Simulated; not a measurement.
# Al3Si2B: what a guessed cell relaxes into, part 2 of 2

The task: take a trial cell of Al3Si2B to zero force and stress.

DFT PBE, scalar-relativistic, plane waves, PAW. The steps go on from the part before.

**4. Relaxation on the finer mesh**

The end of the coarse run is made exact in the group found at a tolerance of 0.06 Å and reduced to its primitive cell.

Contents of input.yaml:

```yaml
crystal:
  lattice:
    - [2.9325457295, 1.6931060663, 3.0345511712]
    - [-2.9325457295, 1.6931060663, 3.0345511712]
    - [0.0, -3.3862121326, 3.0345511712]
  atoms:
    - { symbol: Al, position: [0.5, 0.0, 0.5] }
    - { symbol: Al, position: [0.0, 0.5, 0.5] }
    - { symbol: Al, position: [0.5, 0.5, 0.0] }
    - { symbol: Si, position: [0.1221044595, 0.1221044595, 0.1221044595] }
    - { symbol: Si, position: [0.8778955405, 0.8778955405, 0.8778955405] }
    - { symbol: B, position: [0.5, 0.5, 0.5] }
basis:
  ecutwfc: 420
kpoints:
  mp_grid: { grid: [12, 12, 12] }
hamiltonian:
  xc: pbe
scf:
  occupations: { method: gaussian, width: 0.1 }
output:
  forces: true
  stress: true
  eigenvalues: true
  write_density: true
  write_potential: true
  elf: true
  volumetric_format: npy
relax:
  adjacent_minimum: "off"
  f_tol: 0.01
  max_steps: 80
  cell: { stress_tol: 0.05 }
```

Run with:

```console
dft run input.yaml --threads 1 --pin off --max-ram 2560MiB --backend cpu --events-out ev --progress --plain --runs-dir out
```

Standard output:

```text
Warning: RAYON_NUM_THREADS=1 ignored (pool sized by the plan → 1); use --threads N
Engine: dft, aarch64-unknown-linux-gnu
Pseudopotentials: kind: paw
Pseudopotential: Al, paw, valence charge 3, recommended cutoff 420 eV (normal), Al.paw
Pseudopotential: Si, paw, valence charge 4, recommended cutoff 420 eV (normal), Si.paw
Pseudopotential: B, paw, valence charge 3, recommended cutoff 420 eV (normal), B.paw
Functional definition: PBE
  parameter kappa = 0.804
  parameter beta = 0.06672455060314922
  exchange = pbe_x(kappa = kappa, mu = beta*pi^2/3)
  correlation = pbe_c(beta = beta)
Crystal: 6 atoms, lattice volume = 90.401 Å³
Basis set: ecut = 420 eV, 1781 PW (Γ), exchange–correlation on 64×64×64 points (8 copies of the dense FFT grid, shifted against one another)
Bands: 16, of which v1, the nominal top of the filled ones, is band 10 counted from 1 (9 counted from 0)
Symmetry: 12 space group operations
Space group: R-3m (ITA 166), of the structure as read, at distance tolerance 4.5e-5 Å
k-points: 189 of 1728
Non-local potential: Al, projectors of the file, l = 0: 2, l = 1: 2, l = 2: 1
Non-local potential: Si, projectors of the file, l = 0: 2, l = 1: 2, l = 2: 2
Non-local potential: B, projectors of the file, l = 0: 2, l = 1: 2, l = 2: 1
PAW form: soft (Blöchl's): semilocal exchange-correlation on the pseudo side does not see the compensation charge
PAW one-centre angular grid: Al, 110 points (default); XC on 64 Gauss nodes
PAW one-centre angular grid: Si, 110 points (default); XC on 64 Gauss nodes
PAW one-centre angular grid: B, 110 points (default); XC on 64 Gauss nodes
Initial density: superposition of atomic densities (neutral atoms: chi_scale 0, normalization atom), corrected by the library's trained network
Initial wavefunctions: pseudopotential atomic-orbital guess
Functional: x = pbe(κ = 0.804, μ = 0.2195149727645171), c = pbe(β = 0.06672455060314922)
SCF iter   1: F=—  HF=-3037.622940 eV  |F-HF|=—  |Δ(HF+E_count)|=         —  Δρ=3.65e-3  dr2=1.83e-2  ethr=1.77e-3  ⟨swp⟩=7.8  Hψ=21240  notcnv=0
preconditioner: auto → Kerker (q_TF=auto, 2.122 Å⁻¹)  [metal: Δε(μ)=0.016 eV  Ē_g=7.384 eV  σ=0.100 eV  W_gap=0.09  n_scr=14 (ndim 8)  ℏωp=17.5 eV  f_vac=0.000  D(μ)=2.08/eV (n_scr^D=12)]
SCF iter   2: F=—  HF=-3037.619295 eV  |F-HF|=—  |Δ(HF+E_count)|=   3.65e-3  Δρ=1.78e-3  dr2=3.74e-3  ethr=9.14e-5  ⟨swp⟩=1.2  Hψ=4864  notcnv=0
SCF iter   3: F=—  HF=-3037.618534 eV  |F-HF|=—  |Δ(HF+E_count)|=   7.61e-4  Δρ=3.91e-4  dr2=1.51e-4  ethr=1.87e-5  ⟨swp⟩=2.5  Hψ=4683  notcnv=0
SCF iter   4: F=—  HF=-3037.618502 eV  |F-HF|=—  |Δ(HF+E_count)|=   3.20e-5  Δρ=4.97e-5  dr2=3.37e-6  ethr=7.56e-7  ⟨swp⟩=2.1  Hψ=4357  notcnv=0
SCF iter   5: F=—  HF=-3037.618668 eV  |F-HF|=—  |Δ(HF+E_count)|=   1.66e-4  Δρ=1.50e-5  dr2=2.90e-7  ethr=1.69e-8  ⟨swp⟩=2.5  Hψ=4671  notcnv=0
SCF iter   6: F=-3037.618668 eV  HF=-3037.618668 eV  |F-HF|=3.30e-9  |Δ(HF+E_count)|=   6.51e-8  Δρ=2.56e-6  dr2=7.34e-9  ethr=5.00e-10  ⟨swp⟩=11.0  Hψ=20687  notcnv=0
SCF 1 converged in 6 iterations: F = -3037.618668 eV  dr2 = 7.34e-9
relax step   1: F+E_penalty+E_count = -3037.61866782 eV  Δ(F+E_penalty+E_count) = +0.000e0 eV  max|allowed force component| = 7.456e-2 eV/Å  Δτ_max = 0.0000 Å  P = +0.176 GPa  Ω = 90.401 Å³  (6 SCF iters, dr2 threshold 1.00e-7 eV, accepted)
Crystal: 6 atoms, lattice volume = 90.956 Å³
Initial density: handed on by an earlier stage of this run
Initial wavefunctions: those handed on with the density
iter 1 solved again at ethr=4.68e-6 eV; its pass at ethr=3.10e-3 eV (dr2=9.35e-4 eV) is discarded
SCF iter   1: F=—  HF=-3037.619581 eV  |F-HF|=—  |Δ(HF+E_count)|=         —  Δρ=7.37e-4  dr2=9.69e-4  ethr=4.68e-6  ⟨swp⟩=2.4  Hψ=20276  notcnv=0
preconditioner: auto → Kerker (q_TF=auto, 2.120 Å⁻¹)  [metal: Δε(μ)=0.014 eV  Ē_g=7.368 eV  σ=0.100 eV  W_gap=0.08  n_scr=14 (ndim 8)  ℏωp=17.4 eV  f_vac=0.000  D(μ)=2.15/eV (n_scr^D=12)]
SCF iter   2: F=—  HF=-3037.619383 eV  |F-HF|=—  |Δ(HF+E_count)|=   1.98e-4  Δρ=3.73e-4  dr2=1.95e-4  ethr=4.68e-6  ⟨swp⟩=1.2  Hψ=3272  notcnv=0
SCF iter   3: F=—  HF=-3037.619499 eV  |F-HF|=—  |Δ(HF+E_count)|=   1.16e-4  Δρ=8.86e-5  dr2=1.00e-5  ethr=9.74e-7  ⟨swp⟩=2.0  Hψ=4884  notcnv=0
SCF iter   4: F=-3037.619496 eV  HF=-3037.619496 eV  |F-HF|=1.83e-7  |Δ(HF+E_count)|=   2.71e-6  Δρ=1.52e-5  dr2=3.38e-7  ethr=3.00e-9  ⟨swp⟩=7.1  Hψ=22538  notcnv=0
SCF 2 converged in 4 iterations: F = -3037.619496 eV  dr2 = 3.38e-7
relax step   2: F+E_penalty+E_count = -3037.61949566 eV  Δ(F+E_penalty+E_count) = -8.278e-4 eV  max|allowed force component| = 2.793e-3 eV/Å  Δτ_max = 0.0012 Å  P = +0.029 GPa  Ω = 90.956 Å³  energy of the carried Pulay correction = -1.933e-4 eV  (4 SCF iters, dr2 threshold 6.00e-7 eV, accepted)
Crystal: 6 atoms, lattice volume = 90.826 Å³
iter 1 solved again at ethr=3.81e-7 eV; its pass at ethr=3.10e-3 eV (dr2=7.62e-5 eV) is discarded
SCF iter   1: F=—  HF=-3037.619688 eV  |F-HF|=—  |Δ(HF+E_count)|=         —  Δρ=2.25e-4  dr2=7.91e-5  ethr=3.81e-7  ⟨swp⟩=2.5  Hψ=19905  notcnv=0
preconditioner: auto → Kerker (q_TF=auto, 2.120 Å⁻¹)  [metal: Δε(μ)=0.013 eV  Ē_g=7.372 eV  σ=0.100 eV  W_gap=0.08  n_scr=14 (ndim 8)  ℏωp=17.4 eV  f_vac=0.000  D(μ)=2.15/eV (n_scr^D=12)]
SCF iter   2: F=—  HF=-3037.619840 eV  |F-HF|=—  |Δ(HF+E_count)|=   1.53e-4  Δρ=1.23e-4  dr2=2.01e-5  ethr=3.81e-7  ⟨swp⟩=1.0  Hψ=3031  notcnv=0
SCF iter   3: F=—  HF=-3037.619835 eV  |F-HF|=—  |Δ(HF+E_count)|=   5.93e-6  Δρ=2.40e-5  dr2=8.04e-7  ethr=1.01e-7  ⟨swp⟩=2.0  Hψ=4909  notcnv=0
SCF iter   4: F=-3037.619834 eV  HF=-3037.619834 eV  |F-HF|=1.03e-8  |Δ(HF+E_count)|=   2.10e-7  Δρ=4.57e-6  dr2=2.43e-8  ethr=1.96e-9  ⟨swp⟩=9.2  Hψ=20756  notcnv=0
SCF 3 converged in 4 iterations: F = -3037.619834 eV  dr2 = 2.43e-8
relax step   3: F+E_penalty+E_count = -3037.61983434 eV  Δ(F+E_penalty+E_count) = -3.387e-4 eV  max|allowed force component| = 1.228e-2 eV/Å  Δτ_max = 0.0008 Å  P = +0.024 GPa  Ω = 90.826 Å³  energy of the carried Pulay correction = -1.483e-4 eV  (4 SCF iters, dr2 threshold 3.92e-7 eV, accepted)
Crystal: 6 atoms, lattice volume = 90.835 Å³
iter 1 solved again at ethr=9.05e-9 eV; its pass at ethr=3.10e-3 eV (dr2=1.81e-6 eV) is discarded
SCF iter   1: F=—  HF=-3037.619670 eV  |F-HF|=—  |Δ(HF+E_count)|=         —  Δρ=3.06e-5  dr2=1.87e-6  ethr=9.05e-9  ⟨swp⟩=1.7  Hψ=18714  notcnv=0
preconditioner: auto → Kerker (q_TF=auto, 2.120 Å⁻¹)  [metal: Δε(μ)=0.013 eV  Ē_g=7.371 eV  σ=0.100 eV  W_gap=0.07  n_scr=14 (ndim 8)  ℏωp=17.4 eV  f_vac=0.000  D(μ)=2.15/eV (n_scr^D=12)]
SCF iter   2: F=—  HF=-3037.619839 eV  |F-HF|=—  |Δ(HF+E_count)|=   1.68e-4  Δρ=1.74e-5  dr2=5.49e-7  ethr=9.05e-9  ⟨swp⟩=2.3  Hψ=4909  notcnv=0
SCF iter   3: F=—  HF=-3037.619838 eV  |F-HF|=—  |Δ(HF+E_count)|=   1.64e-7  Δρ=3.03e-6  dr2=1.20e-8  ethr=2.75e-9  ⟨swp⟩=2.4  Hψ=4828  notcnv=0
SCF iter   4: F=-3037.619838 eV  HF=-3037.619838 eV  |F-HF|=3.05e-11  |Δ(HF+E_count)|=   2.14e-9  Δρ=8.47e-7  dr2=5.19e-10  ethr=4.71e-11  ⟨swp⟩=6.1  Hψ=13401  notcnv=0
SCF 4 converged in 4 iterations: F = -3037.619838 eV  dr2 = 5.19e-10
relax step   4: F+E_penalty+E_count = -3037.61983841 eV  Δ(F+E_penalty+E_count) = -4.065e-6 eV  max|allowed force component| = 7.298e-3 eV/Å  Δτ_max = 0.0003 Å  P = +0.006 GPa  Ω = 90.835 Å³  energy of the carried Pulay correction = -1.514e-4 eV  (4 SCF iters, dr2 threshold 9.42e-9 eV, accepted)
Initial wavefunctions: pseudopotential atomic-orbital guess (no wavefunctions were taken with the density)
iter 1 solved again at ethr=4.87e-7 eV; its pass at ethr=3.10e-3 eV (dr2=9.75e-5 eV) is discarded
SCF iter   1: F=—  HF=-3037.619823 eV  |F-HF|=—  |Δ(HF+E_count)|=         —  Δρ=6.51e-6  dr2=6.40e-9  ethr=4.87e-7  ⟨swp⟩=3.1  Hψ=28416  notcnv=0
eigensolver tolerance schedule: the retry pair's looser diagonalisation over-reported the residual by 15239.10 of it (diagonalisation noise at an unbounded share of the residual, at the tolerance the schedule requests for it); recorded, not acted on — ethr = c·dr2/N_el stays at c = 1.0e-1
SCF iter   2: F=—  HF=-3037.619991 eV  |F-HF|=—  |Δ(HF+E_count)|=   1.68e-4  Δρ=3.40e-6  dr2=1.66e-9  ethr=3.20e-11  ⟨swp⟩=3.4  Hψ=6839  notcnv=0
SCF iter   3: F=—  HF=-3037.619991 eV  |F-HF|=—  |Δ(HF+E_count)|=   8.86e-9  Δρ=1.74e-6  dr2=4.92e-10  ethr=8.30e-12  ⟨swp⟩=2.0  Hψ=4835  notcnv=0
SCF iter   4: F=-3037.619991 eV  HF=-3037.619991 eV  |F-HF|=4.55e-13  |Δ(HF+E_count)|=   2.93e-9  Δρ=1.56e-7  dr2=1.74e-11  ethr=1.00e-12  ⟨swp⟩=4.5  Hψ=15158  notcnv=0
SCF 5 converged in 4 iterations: F = -3037.619991 eV  dr2 = 1.74e-11
relax step   5: F+E_penalty+E_count = -3037.61999118 eV  Δ(F+E_penalty+E_count) = -1.528e-4 eV  max|allowed force component| = 7.268e-3 eV/Å  Δτ_max = 0.0000 Å  P = +0.009 GPa  Ω = 90.835 Å³  stress off target by 1.18e-2 GPa  SCF on the basis re-selected at this cell (its energy is not comparable with the rows above)  (4 SCF iters)
basis re-selected at this cell: Δ(F+E_penalty+E_count) = -1.528e-4 eV, ΔP = +0.002 GPa vs the last step (what re-selecting the basis moved, of the pressure what is left beyond the Pulay correction that the steps carried, after the strain that the cell walked since its last selection, with what the two solves' SCF thresholds leave and, on support functions, any second-order correction that the steps lacked; it is no measure of the basis error at this ecutwfc). This SCF's stress stands 1.18e-2 GPa from its target on what of the cell is left free (relax.cell.stress_tol is 5.00e-2 GPa) and its largest allowed force component is 7.27e-3 eV/Å (relax.f_tol is 1.00e-2 eV/Å): within both
SCF converged after 4 iterations
Free energy (F): -3037.619991 eV
Harris-Foulkes:  -3037.619991 eV  (|F-HF|=4.55e-13)
Internal energy: -3037.609230 eV  (E = F + TS)
E sigma→0 (E₀):  -3037.614611 eV
Entropy (-TS):   -0.010761 eV (-1.794 meV/atom)
Fermi energy:    8.147751 eV
--- Per-component energies (eV) ---
  E_band       = 64.561283
  E_kinetic    = 194.294406
  E_local      = -22.813954  (includes V_loc(G=0)·N_el)
  E_nonlocal   = 95.083241
  E_hartree    = 16.870085
  E_xc         = -261.392324
  E_vxc        = -218.087900  (∫ρ·V_xc dr)
  E_paw        = -2505.154183  (= ΣΔE_a)
  E_vpaw       = -17.654688  (= ΣTr[D̂ρ^β])
  E_aug_tail   = 0.000006  (compensation charges beyond the density's cutoff)
  E_ewald      = -554.496506
  E_smearing   = -0.010761  (= −TS)
  E_closure    = -0.000000  (closes the sum)
  Σ components = -3037.619991   (vs F -3037.619991, Δ=0.00e0)
--- Forces (eV/Å), atoms counted from 1 ---
  atom   1  Al    -0.00000000     0.00000000     0.00000000
  atom   2  Al    -0.00000000     0.00000000     0.00000000
  atom   3  Al    -0.00000000     0.00000000    -0.00000000
  atom   4  Si     0.00000000     0.00000000    -0.00726848
  atom   5  Si    -0.00000000    -0.00000000     0.00726848
  atom   6  B      0.00000000     0.00000000     0.00000000
  max |Σ_I F_I| component: 4.63e-18 eV/Å
--- Stress (GPa, compression-positive) ---
        0.011784      -0.000000      -0.000000
       -0.000000       0.011784      -0.000000
       -0.000000      -0.000000       0.002116
  P = ⅓ Tr σ = 0.0086 GPa (0.086 kbar)
--- Band table (eV; the first three rows and the last of 189) ---
  k-point 0: bands = ["-4.1671", "0.8829", "1.4548", "3.7603", "3.7603", "4.4825", "4.4825", "5.4846", "5.8592", "8.4999", "8.4999", "9.7192", "9.7192", "9.9757", "9.9757", "10.6334"]
  k-point 1: bands = ["-4.1190", "0.6873", "1.4849", "3.5029", "3.7696", "4.5650", "5.0334", "5.1786", "6.0645", "8.1045", "8.5432", "9.4095", "9.5185", "10.0281", "10.5084", "10.5654"]
  k-point 2: bands = ["-3.9752", "0.1775", "1.5670", "3.3909", "3.8120", "4.5865", "4.7957", "6.1053", "6.2512", "7.4071", "8.2318", "9.2225", "9.2514", "9.8058", "10.7897", "11.4728"]
  k-point 188: bands = ["-0.7623", "-0.4448", "0.1897", "0.3572", "2.6893", "2.6893", "2.9940", "2.9940", "7.8660", "11.2086", "11.4718", "11.4718", "12.5837", "12.5837", "13.2645", "13.2645"]
--- Relaxed structure (4 steps of the walk, 4 accepted, 1 SCFs on fresh bases) ---
  F+E_penalty+E_count = -3037.61999118 eV   max|allowed force component| = 7.268e-3 eV/Å   (the final SCF, on the basis selected at the relaxed cell)
  cell:  # Å, volume = 90.8353 Å³
    - [2.9426796024345765, 1.6989568606044236, 3.0281543812416882]
    - [-2.9426796024345765, 1.6989568606044236, 3.0281543812416882]
    - [-2.5564486650142737e-33, -3.3979137212088477, 3.0281543812416882]
  atoms:
    - { symbol: Al, position: [0.49999999999999994, 0.0, 0.4999999999999999] }
    - { symbol: Al, position: [0.0, 0.49999999999999994, 0.4999999999999999] }
    - { symbol: Al, position: [0.49999999999999994, 0.49999999999999994, 0.0] }
    - { symbol: Si, position: [0.12211409983252484, 0.12211409983252484, 0.12211409983252484] }
    - { symbol: Si, position: [0.877885900167475, 0.877885900167475, 0.877885900167475] }
    - { symbol: B, position: [0.5, 0.5, 0.5] }
```

Wall time 69 s (1 thread of Arm Neoverse V2, shared host); peak memory 0.53 GiB.

The steps of the relaxation:

| step | energy from step 1 (eV/cell) | largest force component (eV/Å) | pressure (GPa) | volume (Å³) |
| --- | --- | --- | --- | --- |
| 1 | 0.0000 | 0.0746 | 0.18 | 90.40 |
| 2 | -0.0008 | 0.0028 | 0.03 | 90.96 |
| 3 | -0.0012 | 0.0123 | 0.02 | 90.83 |
| 4 | -0.0012 | 0.0073 | 0.01 | 90.84 |
| 5 | -0.0013 | 0.0073 | 0.01 | 90.84 |

Step 1 is the start. Step 5 repeats the geometry before it on a plane-wave basis chosen anew for that cell, so its energy need not be comparable with the rows above.

Lengths and angles in the start's conventional setting:

|  | before | after | change |
| --- | --- | --- | --- |
| a (Å) | 5.865 | 5.885 | +0.3 % |
| b (Å) | 5.865 | 5.885 | +0.3 % |
| c (Å) | 9.104 | 9.084 | -0.2 % |
| volume (Å³/atom) | 15.07 | 15.14 | +0.5 % |
| shortest distance (Å) | 2.223 | 2.219 | -0.2 % |
| space group (0.01 Å) | R-3m | R-3m | same |

Forces and stress were held to the start's 12 operations: a distortion of lower symmetry was not tested.

The maps below are laid out on this run's own conventional cell (a, b, c = 5.885, 5.885, 9.084 Å).

Density in a lattice plane of the grid's cell (edges 5.89 and 9.08 Å, at 0.000 of the third edge), which holds Al and Si and B.

Ten even steps from ' ' (0.06 e/Å³) to '@' (0.68 e/Å³):
```
****==::......      ......::==**
  ::==::......::::::......::==::
..--++--..  ..........  ..--++--
++**++--..    ......    ..--++**
==----::........  ........::----
::::::::..................::::::
::::::::..................::::::
**++==::..................::==++
@@@@**--....          ....--**@@
--%%**--..              ..--**%%
@@@@**--....          ....--**@@
**++==::..................::==++
::::::::..................::::::
::::::::..................::::::
==----::........  ........::----
++**++--..    ......    ..--++**
..--++--..  ..........  ..--++--
  ::==::......::::::......::==::
****==::......      ......::==**
%%##==::......      ......::==##
```
Columns run along the first of these edges and rows up along the second, over one cell in 16 and 20 even steps from the bottom left corner. Atoms in the plane (fractional): Al at (0.50, 0.00), Si at (0.00, 0.12), Si at (1.00, 0.88), B at (1.00, 0.50).

ELF in the same plane.

Ten even steps from ' ' (0.00) to '@' (0.87):
```
######**====--..  ..--====**####
==--****----==++++++==----****--
++++%%##==::::--==--::::==##%%++
##%%@@##==::::::::::::::==##@@%%
**######++==--::::::--==++######
::--==++======------======++==--
====++++======------======++++==
%%%%%%##++====------====++##%%%%
==##%%##==::::::::::::::==##%%##
  ..##**--::::::::::::::--**##..
==##%%##==::::::::::::::==##%%##
%%%%%%##++====------====++##%%%%
====++++======------======++++==
::--==++======------======++==--
**######++==--::::::--==++######
##%%@@##==::::::::::::::==##@@%%
++++%%##==::::--==--::::==##%%++
==--****----==++++++==----****--
######**====--..  ..--====**####
@@@@%%++====::  --  ::====++%%@@
```
Columns run along the first of these edges and rows up along the second, over one cell in 16 and 20 even steps from the bottom left corner. Atoms in the plane (fractional): Al at (0.50, 0.00), Si at (0.00, 0.12), Si at (1.00, 0.88), B at (1.00, 0.50).

Both are smooth fields of the valence electrons: close to the nuclei they are not physical.

Outside the cores ELF peaks at 0.87 on the Si–Si line, 1.1 Å from Si; 0.85 on the Si–Al line, 1.0 Å from Si; 0.83 on the B–Al line, 0.9 Å from B.

**5. Summary of results**

This closing draws on all 2 parts. Changes of volume or cell count from the first structure of part 1.

| quantity | value |
| --- | --- |
| symmetry at the end (tolerance 0.05 Å) | space group R-3m (No. 166) |
| conventional cell | a = 5.885 Å, b = 5.885 Å, c = 9.084 Å, α = 90.00°, β = 90.00°, γ = 120.00° |
| volume | 15.14 Å³/atom |
| energy over the elements | +0.41 eV/atom |
| gap on the mesh | none (metal) |

In words: The space group R-3m (No. 166) is kept, and the volume per atom grows by 8.6 % from the first guess. The formation energy is positive, so the separate elements lie lower. No finished test with a distortion of lower symmetry is shown, so the end may be a saddle point.
